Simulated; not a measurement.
# CuI: response to strain

Aim: deform CuI (zz strain of -3 %) and compute stress, forces and field gradients with LAPW, PAW and all-electron datasets made for the crystal.

Method: DFT LDA, scalar-relativistic.

**1. The starting structure**

Symmetry: Cmcm, No. 63, orthorhombic system. Conventional cell: a = 7.466 Å, b = 7.422 Å, c = 4.307 Å, α = 90.00°, β = 90.00°, γ = 90.00°. Around Cu (site symmetry m2m) lie 2 Cu at 2.46 Å and 3 I at 2.58 to 2.59 Å. Around I (site symmetry m2m) lie 3 Cu at 2.58 to 2.59 Å.

As a file:

```cif
data_structure
_symmetry_space_group_name_H-M 'Cmcm'
_symmetry_Int_Tables_number 63
_cell_length_a 7.4663
_cell_length_b 7.4222
_cell_length_c 4.3070
_cell_angle_alpha 90.000
_cell_angle_beta 90.000
_cell_angle_gamma 90.000
_cell_volume 238.68
loop_
_atom_site_label
_atom_site_type_symbol
_atom_site_symmetry_multiplicity
_atom_site_Wyckoff_symbol
_atom_site_fract_x
_atom_site_fract_y
_atom_site_fract_z
_atom_site_occupancy
Cu1 Cu 4 c 0.50000 0.07956 0.75000 1
I1 I 4 c 0.50000 0.72996 0.75000 1
```

The file gives the conventional cell by its symmetry; the runs use the cell typed in the input.

Atoms are numbered in the order of the input: Cu1, Cu2, I3, I4.

**2. After the deformation**

Space group Cmcm before, Cmcm after.

**3. Full-potential LAPW**

input.yaml

```yaml
crystal:
  lattice:
    - [3.73316759, -3.71108637, 0.0]
    - [3.73316759, 3.71108637, 0.0]
    - [0.0, 0.0, 4.1777877399]
  atoms:
    - { symbol: Cu, position: [0.42043883, 0.57956117, 0.75] }
    - { symbol: Cu, position: [0.57956117, 0.42043883, 0.25] }
    - { symbol: I, position: [0.77004268, 0.22995732, 0.75] }
    - { symbol: I, position: [0.22995732, 0.77004268, 0.25] }
kpoints:
  mp_grid: { grid: [5, 5, 6] }
  band_path:
    path:
      - [0.0, 0.0, 0.0]
      - [0.5, 0.5, 0.0]
      - [0.4970513089, 0.5029486911, 0.0]
      - [-0.4970513089, 0.4970513089, 0.0]
      - [0.0, 0.0, 0.0]
      - [0.0, 0.0, 0.5]
      - [-0.4970513089, 0.4970513089, 0.5]
      - [0.4970513089, 0.5029486911, 0.5]
      - [0.5, 0.5, 0.5]
    npoints: 5
scf:
  occupations: { method: fermi_dirac, width: 0.02 }
hamiltonian:
  xc: lda
  pseudopotentials: { kind: all_electron, lapw: { basis_error: 0.0005 } }
output:
  forces: true
  stress: true
  eigenvalues: true
```

Command:

```
$ dft run input.yaml --threads 1 --pin off --max-ram 6144MiB --backend cpu --events-out ev --progress --plain --runs-dir out
```

The program printed (excerpt; [...] marks lines left out):

```text
LAPW: plane waves up to 9.819 Å⁻¹, error target 5.0e-4 eV per atom; small_component_spin mean_spin; Cu in spheres of 1.200 Å, 19 of its electrons in bands, Dirac shells []; I in spheres of 1.234 Å, 25 of its electrons in bands, Dirac shells []
[...]
Pseudopotentials: kind: all_electron
Pseudopotential: Cu, LAPW, valence charge 19, Koelling and Harmon's equation, gaussian nucleus
Pseudopotential: I, LAPW, valence charge 25, Koelling and Harmon's equation, gaussian nucleus
Functional definition: SPW92
[...]
Crystal: 4 atoms, lattice volume = 115.759 Å³
Basis set: ecut = 367.34950133600734 eV, 1897 PW (Γ), exchange–correlation at level 2
Bands: 53, of which v1, the nominal top of the filled ones, is band 44 counted from 1 (43 counted from 0)
Symmetry: 8 space group operations
Space group: Cmcm (ITA 63), of the structure as read, at distance tolerance 4.9e-5 Å
k-points: 36 of 150
[...]
SCF iter   1: F=—  HF=-476900.746475 eV  |F-HF|=—  |Δ(HF+E_count)|=         —  Δρ=2.19e-2  dr2=5.77e-1  ethr=6.53e-4  ⟨swp⟩=2.1  Hψ=12788  notcnv=0
[...]
the basis was enlarged: its passes take 492.5 KiB over the memory plan, 1 of 1 planned eigensolver slots
[...]
SCF iter  10: F=-476899.902509 eV  HF=-476899.902509 eV  |F-HF|=5.52e-8  |Δ(HF+E_count)|=   2.45e-7  Δρ=2.45e-6  dr2=1.02e-8  ethr=6.15e-10  ⟨swp⟩=3.0  Hψ=5356  notcnv=0
[...]
NSCF: frozen V_eff on 41 k-points
SCF converged after 10 iterations
Free energy (F): -476899.902509 eV
[...]
E sigma→0 (E₀):  -476899.902509 eV
Fermi energy:    8.974279 eV
[...]
--- Forces (eV/Å), atoms counted from 1 ---
  atom   1  Cu     0.00000000     0.00155817    -0.00000000
  atom   2  Cu     0.00000000    -0.00155817     0.00000000
  atom   3  I      0.00000000     0.13164164     0.00000000
  atom   4  I      0.00000000    -0.13164164    -0.00000000
[...]
--- Stress (GPa, compression-positive) ---
       -0.942109       0.000000      -0.000000
        0.000000      -2.039436      -0.000000
       -0.000000      -0.000000      -0.579580
  P = ⅓ Tr σ = -1.1870 GPa (-11.870 kbar)
--- Band table (eV; the first three rows and the last of 36) ---
[...]
```

Wall time 2.2 min (1 thread of Arm Neoverse V2, shared host); peak memory 0.75 GiB.

In short: pressure -1.19 GPa; gap 0.82 eV, direct at Γ; largest force 0.132 eV/Å.

**4. Frozen-core PAW**

input.yaml

```yaml
crystal:
  lattice:
    - [3.73316759, -3.71108637, 0.0]
    - [3.73316759, 3.71108637, 0.0]
    - [0.0, 0.0, 4.1777877399]
  atoms:
    - { symbol: Cu, position: [0.42043883, 0.57956117, 0.75] }
    - { symbol: Cu, position: [0.57956117, 0.42043883, 0.25] }
    - { symbol: I, position: [0.77004268, 0.22995732, 0.75] }
    - { symbol: I, position: [0.22995732, 0.77004268, 0.25] }
kpoints:
  mp_grid: { grid: [5, 5, 6] }
scf:
  occupations: { method: fermi_dirac, width: 0.02 }
hamiltonian:
  xc: lda
  pseudopotentials: { kind: paw }
output:
  forces: true
  stress: true
  eigenvalues: true
  efg: { contact_densities: true }
```

Command:

```
$ dft run input.yaml --threads 1 --pin off --max-ram 6144MiB --backend cpu --events-out ev --progress --plain --runs-dir out
```

The program printed (excerpt; [...] marks lines left out):

```text
I: output.efg is read without spin–orbit coupling, which moves field gradients at and beside such atoms by some per cent and up to a factor of two; PAW files take it under magnetization.noncollinear and magnetization.spin_orbit
[...]
Pseudopotentials: kind: paw
Pseudopotential: Cu, paw, valence charge 19, recommended cutoff 420 eV (normal)
Pseudopotential: I, paw, valence charge 17, recommended cutoff 420 eV (normal)
[... 1 set-up line as earlier in the session ...]
[...]
Crystal: 4 atoms, lattice volume = 115.759 Å³
Basis set: ecut = 420 eV, 2261 PW (Γ)
Bands: 44, of which v1, the nominal top of the filled ones, is band 36 counted from 1 (35 counted from 0)
[... 2 set-up lines as earlier in the session ...]
k-points: 36 of 150
[...]
--- Stress (GPa, compression-positive) ---
       -0.942379       0.000000      -0.000000
        0.000000      -2.047291       0.000000
       -0.000000       0.000000      -0.582391
  P = ⅓ Tr σ = -1.1907 GPa (-11.907 kbar)
--- PAW observables at the nuclei: V_zz in 10²¹ V/m², potentials from the cell's mean, atoms counted from 1 ---
  atom   1  Cu V_zz =    +4.869329   η = 0.6041   by run symmetry: allowed
            electrostatic potential = -3753.880361 V   contact ρ = 146769.898973 e/Å³
  atom   2  Cu V_zz =    +4.869329   η = 0.6041   by run symmetry: allowed
            electrostatic potential = -3753.880361 V   contact ρ = 146769.898973 e/Å³
  atom   3  I  V_zz =   -41.154101   η = 0.5994   by run symmetry: allowed
            electrostatic potential = -8887.148120 V   contact ρ = 1597655.382206 e/Å³
  atom   4  I  V_zz =   -41.154101   η = 0.5994   by run symmetry: allowed
            electrostatic potential = -8887.148120 V   contact ρ = 1597655.382206 e/Å³
--- Band table (eV; the first three rows and the last of 36) ---
[...]
```

It took 12 s on 1 thread of Arm Neoverse V2, shared host; peak memory 0.48 GiB.

This run gives: pressure -1.19 GPa; gap on the k mesh 0.82 eV; largest force 0.133 eV/Å; Vzz Cu1 4.87 (η = 0.60), I3 -41.2 (η = 0.60) (10²¹ V/m²).

**5. All-electron PAW on datasets made for the crystal**

input.yaml: that of step 4 with these lines changed.

```diff
@@ -16,3 +16,3 @@
   xc: lda
-  pseudopotentials: { kind: paw }
+  pseudopotentials: { kind: all_electron, datasets: crystal }
 output:
```

Command:

```
$ dft run input.yaml --threads 1 --pin off --max-ram 6144MiB --backend cpu --events-out ev --progress --plain --runs-dir out
```

The program printed:

```text
hamiltonian.pseudopotentials.datasets: crystal makes datasets for this crystal and solves the spheres of its atoms anew in each pass: cutoff 300.0 eV, the density's 1200.0 eV; for an error of 0.50 meV an atom under PBE, 2.0 meV for the cell; an energy difference from a run of another recipe may be off by several times the error for the cell, under r2SCAN by more, where some 0.1 meV an atom stays at smaller errors; Cu in spheres of 1.196 Å, 11 of its electrons in bands, 8 on its site; I in spheres of 1.318 Å, 7 of its electrons in bands, 10 on its site; only band paths and densities of states list, in semicore columns, the levels of the semicore shells that are solved separately: 3s of Cu, 3p of Cu, 4d of I
I: output.efg is read without spin–orbit coupling, which moves field gradients at and beside such atoms by some per cent and up to a factor of two; PAW files take it under magnetization.noncollinear and magnetization.spin_orbit
Engine: dft
[... 1 set-up line as earlier in the session ...]
Pseudopotential: Cu, paw, valence charge 19, recommended cutoff 300 eV (normal), Koelling and Harmon's equation, gaussian nucleus
Pseudopotential: I, paw, valence charge 17, recommended cutoff 300 eV (normal), Koelling and Harmon's equation, gaussian nucleus
[... 1 set-up line as earlier in the session ...]
  exchange = slater_x
  correlation = pw_c
Crystal: 4 atoms, lattice volume = 115.759 Å³
Basis set: ecut = 300 eV, 1371 PW (Γ)
Bands: 22, of which v1, the nominal top of the filled ones, is band 18 counted from 1 (17 counted from 0)
[... 2 set-up lines as earlier in the session ...]
k-points: 36 of 150
Non-local potential: Cu, projectors of the file, l = 0: 1, l = 1: 1, l = 2: 2
Non-local potential: I, projectors of the file, l = 0: 1, l = 1: 1
PAW form: soft (Blöchl's): semilocal exchange-correlation on the pseudo side does not see the compensation charge
PAW one-centre angular grid: Cu, 590 points (default); XC on its mesh's 1879 points in the sphere
PAW one-centre angular grid: I, 110 points (default); XC on its mesh's 1845 points in the sphere
Initial density: superposition of atomic densities (neutral atoms: chi_scale 0, normalization atom)
Initial wavefunctions: pseudopotential atomic-orbital guess
Functional: x = slater, c = lda
iter 1 solved again at ethr=1.39e-2 eV; its pass at ethr=1.00e-1 eV (dr2=5.02e0 eV) is discarded
SCF iter   1: F=—  HF=-476900.884009 eV  |F-HF|=—  |Δ(HF+E_count)|=         —  Δρ=6.58e-2  dr2=4.15e0  ethr=1.39e-2  ⟨swp⟩=3.3  Hψ=4283  notcnv=0
preconditioner: auto → Resta (q_TF=auto, 2.246 Å⁻¹)  ε∞=9.8  [insulator: Δε(μ)=0.096 eV  Ē_g=6.975 eV  σ=0.020 eV  W_gap=0.83  n_scr=18 (ndim 8)  ℏωp=20.7 eV  f_vac=0.012  D(μ)=0.11/eV (n_scr^D=0)  ε∞_Penn≈9.8]
SCF iter   2: F=—  HF=-476900.739257 eV  |F-HF|=—  |Δ(HF+E_count)|=   1.45e-1  Δρ=3.10e-2  dr2=1.08e0  ethr=1.15e-2  ⟨swp⟩=3.6  Hψ=2306  notcnv=0  defer=1
SCF iter   3: F=—  HF=-476899.971500 eV  |F-HF|=—  |Δ(HF+E_count)|=   7.68e-1  Δρ=1.40e-2  dr2=1.99e-1  ethr=3.00e-3  ⟨swp⟩=3.4  Hψ=2230  notcnv=0  defer=1
iter 4 solved again at ethr=3.23e-5 eV; its pass at ethr=5.54e-4 eV (dr2=1.16e-2 eV) is discarded
SCF iter   4: F=—  HF=-476899.903377 eV  |F-HF|=—  |Δ(HF+E_count)|=   6.81e-2  Δρ=2.48e-3  dr2=1.10e-2  ethr=3.23e-5  ⟨swp⟩=3.7  Hψ=3817  notcnv=0  defer=9
SCF iter   5: F=—  HF=-476899.903114 eV  |F-HF|=—  |Δ(HF+E_count)|=   2.63e-4  Δρ=1.96e-3  dr2=5.39e-3  ethr=3.07e-5  ⟨swp⟩=2.6  Hψ=1594  notcnv=0  defer=2
SCF iter   6: F=—  HF=-476899.903195 eV  |F-HF|=—  |Δ(HF+E_count)|=   8.13e-5  Δρ=4.23e-4  dr2=4.14e-4  ethr=1.50e-5  ⟨swp⟩=3.1  Hψ=1755  notcnv=0  defer=3
SCF iter   7: F=—  HF=-476899.903127 eV  |F-HF|=—  |Δ(HF+E_count)|=   6.83e-5  Δρ=1.51e-4  dr2=5.45e-5  ethr=1.15e-6  ⟨swp⟩=2.9  Hψ=1756  notcnv=0  defer=1
SCF iter   8: F=—  HF=-476899.903135 eV  |F-HF|=—  |Δ(HF+E_count)|=   7.82e-6  Δρ=1.11e-4  dr2=1.53e-5  ethr=1.51e-7  ⟨swp⟩=3.1  Hψ=1627  notcnv=0  defer=1
SCF iter   9: F=—  HF=-476899.903139 eV  |F-HF|=—  |Δ(HF+E_count)|=   4.45e-6  Δρ=6.73e-5  dr2=4.74e-6  ethr=4.25e-8  ⟨swp⟩=3.1  Hψ=1583  notcnv=0
SCF iter  10: F=—  HF=-476899.903138 eV  |F-HF|=—  |Δ(HF+E_count)|=   1.14e-6  Δρ=8.20e-6  dr2=1.04e-7  ethr=1.32e-8  ⟨swp⟩=3.0  Hψ=1885  notcnv=0
SCF iter  11: F=—  HF=-476899.903138 eV  |F-HF|=—  |Δ(HF+E_count)|=   1.54e-8  Δρ=1.02e-5  dr2=9.87e-8  ethr=2.88e-10  ⟨swp⟩=3.9  Hψ=2182  notcnv=0
SCF iter  12: F=-476899.903138 eV  HF=-476899.903138 eV  |F-HF|=5.82e-10  |Δ(HF+E_count)|=   2.55e-8  Δρ=9.62e-7  dr2=1.08e-9  ethr=2.74e-10  ⟨swp⟩=3.0  Hψ=1860  notcnv=0
SCF 1 converged in 12 iterations: F = -476899.903138 eV  dr2 = 1.08e-9
  Residual-converged pass: ⟨swp⟩=3.6  Hψ=2048  notcnv=0  max |occ|·‖R‖ = 6.7e-6 eV (tolerance 6.7e-6 eV)  dr2=1.15e-9  dr2_onsite=1.62e-9  max |Δocc| = 1.7e-14
SCF converged after 12 iterations
Free energy (F): -476899.903138 eV
Harris-Foulkes:  -476899.903138 eV  (|F-HF|=5.82e-10)
Internal energy: -476899.903138 eV  (E = F + TS)
E sigma→0 (E₀):  -476899.903138 eV
Past the cutoff: the bands carry plane waves up to 1.75 times it, of which those up to 1.5 times it add -0.000413 eV an atom, each by itself; the spheres take 0.000621 eV an atom off the energy for waves past 1.75 times it
By the cutoff:   a pressure is off by up to 0.008 GPa (1.2 times the spheres' own share and the shells' term, over an atom's volume, and 0.004 GPa: a bound that held against runs at twice the plane waves)
Past the cutoffs: a stress includes 0.0037 GPa for waves and charges beyond them, in addition to the slope of what the spheres take
In the spheres:  the bands' charges fall short by 6.6e-7 e at most (sound up to 1e-3), those of shells solved beside the bands by 2.5e-7 e (sound up to 5e-4)
Fermi energy:    8.974259 eV
--- Per-component energies (eV) ---
  The terms above E_closure are by the made datasets' own strengths, without shells solved beside the bands.
--- Forces (eV/Å), atoms counted from 1 ---
  atom   1  Cu     0.00000000     0.00155166     0.00000000
  atom   2  Cu     0.00000000    -0.00155166    -0.00000000
  atom   3  I      0.00000000     0.13126463     0.00000000
  atom   4  I      0.00000000    -0.13126463    -0.00000000
  max |Σ_I F_I| component: 0.00e0 eV/Å
--- Stress (GPa, compression-positive) ---
       -0.944163       0.000000      -0.000000
        0.000000      -2.040343       0.000000
       -0.000000       0.000000      -0.580295
  P = ⅓ Tr σ = -1.1883 GPa (-11.883 kbar)
  It holds what live shells' own plane waves past their cutoff add
--- PAW observables at the nuclei: V_zz in 10²¹ V/m², potentials from the cell's mean, atoms counted from 1 ---
  atom   1  Cu V_zz =    +4.796597   η = 0.6155   by run symmetry: allowed
            electrostatic potential = -3750.837070 V   contact ρ = 146839.128526 e/Å³
  atom   2  Cu V_zz =    +4.796597   η = 0.6155   by run symmetry: allowed
            electrostatic potential = -3750.837070 V   contact ρ = 146839.128526 e/Å³
  atom   3  I  V_zz =   -41.467389   η = 0.6026   by run symmetry: allowed
            electrostatic potential = -8882.839766 V   contact ρ = 1597425.695319 e/Å³
  atom   4  I  V_zz =   -41.467389   η = 0.6026   by run symmetry: allowed
            electrostatic potential = -8882.839766 V   contact ρ = 1597425.695319 e/Å³
--- Band table (eV; the first three rows and the last of 36) ---
  k-point 0: bands = ["-5.6094", "-4.8247", "2.6491", "4.0004", "4.2896", "4.3554", "4.4726", "5.5482", "5.8074", "5.9444", "6.0060", "6.1757", "6.4544", "6.5129", "6.5151", "6.8796", "7.4351", "8.5659", "9.3819", "9.9476"]
  k-point 1: bands = ["-5.5034", "-4.8107", "2.7764", "4.0104", "4.0273", "4.2452", "4.4190", "5.3611", "5.6821", "5.7405", "6.0464", "6.0923", "6.2561", "6.4810", "6.8517", "6.9249", "7.3212", "7.8029", "10.0866", "10.1784"]
  k-point 2: bands = ["-5.2396", "-4.8225", "2.8742", "3.3191", "3.8731", "4.2136", "4.6019", "5.2911", "5.3959", "5.7518", "6.0422", "6.1677", "6.3283", "6.4023", "6.7482", "6.7816", "6.9859", "7.0260", "10.9136", "11.1500"]
  k-point 35: bands = ["-4.9157", "-4.9157", "2.7198", "2.7198", "4.1530", "4.1530", "4.7259", "4.7259", "5.4336", "5.4336", "6.1465", "6.1465", "6.2702", "6.2702", "6.5179", "6.5179", "6.7813", "6.7813", "11.8132", "11.8132"]
```

Run time: 20 s. Hardware: 1 thread of Arm Neoverse V2, shared host; peak memory 0.72 GiB.

Result: pressure -1.19 GPa; gap on the k mesh 0.82 eV; largest force 0.131 eV/Å; Vzz Cu1 4.80 (η = 0.62), I3 -41.5 (η = 0.60) (10²¹ V/m²).

**6. Side by side**

Stress (GPa, compression positive):

| method | xx | yy | zz | yz | xz | xy |
| --- | --- | --- | --- | --- | --- | --- |
| LAPW | -0.94 | -2.04 | -0.58 | 0.00 | 0.00 | 0.00 |
| PAW | -0.94 | -2.05 | -0.58 | 0.00 | 0.00 | 0.00 |
| crystal datasets | -0.94 | -2.04 | -0.58 | 0.00 | 0.00 | 0.00 |

Forces (eV/Å):

| atom | LAPW x | LAPW y | LAPW z | PAW x | PAW y | PAW z | crystal datasets x | crystal datasets y | crystal datasets z |
| --- | --- | --- | --- | --- | --- | --- | --- | --- | --- |
| Cu1 | 0.000 | 0.002 | 0.000 | 0.000 | 0.002 | 0.000 | 0.000 | 0.002 | 0.000 |
| Cu2 | 0.000 | -0.002 | 0.000 | 0.000 | -0.002 | 0.000 | 0.000 | -0.002 | 0.000 |
| I3 | 0.000 | 0.132 | 0.000 | 0.000 | 0.133 | 0.000 | 0.000 | 0.131 | 0.000 |
| I4 | 0.000 | -0.132 | 0.000 | 0.000 | -0.133 | 0.000 | 0.000 | -0.131 | 0.000 |

| method | pressure (GPa) | gap on the k mesh (eV) | largest force (eV/Å) | Vzz Cu1 (10²¹ V/m²) | Vzz I3 (10²¹ V/m²) | SCF cycles, all passes |
| --- | --- | --- | --- | --- | --- | --- |
| LAPW | -1.19 | 0.82 | 0.132 | – | – | 10 |
| PAW | -1.19 | 0.82 | 0.133 | 4.87 | -41.15 | 9 |
| crystal datasets | -1.19 | 0.82 | 0.131 | 4.80 | -41.47 | 12 |

**7. Summary of results**

| quantity | value |
| --- | --- |
| pressure | LAPW -1.19, PAW -1.19, crystal datasets -1.19 GPa |
| largest shear or deviatoric stress (LAPW) | 0.85 GPa |

The largest part of the stress beyond the pressure is 0.85 GPa in size, in the yy component; the atoms are carried along and not relaxed. No run of the undeformed cell stands beside it, so the pressure holds what the given cell had before the change. PAW: stress within 0.01 GPa of LAPW, forces within 1 meV/Å. Crystal datasets: stress within 0.01 GPa of LAPW, forces within 1 meV/Å. Spin-orbit coupling is left out, though the cell holds I; in elements this heavy it can shift bands and gaps by tenths of an eV.

The gaps are Kohn-Sham values of a semilocal functional, not quasiparticle or optical gaps. Such gaps usually fall short of the measured ones; spin-orbit coupling, left out here, narrows gaps with I, so the two errors partly cancel.
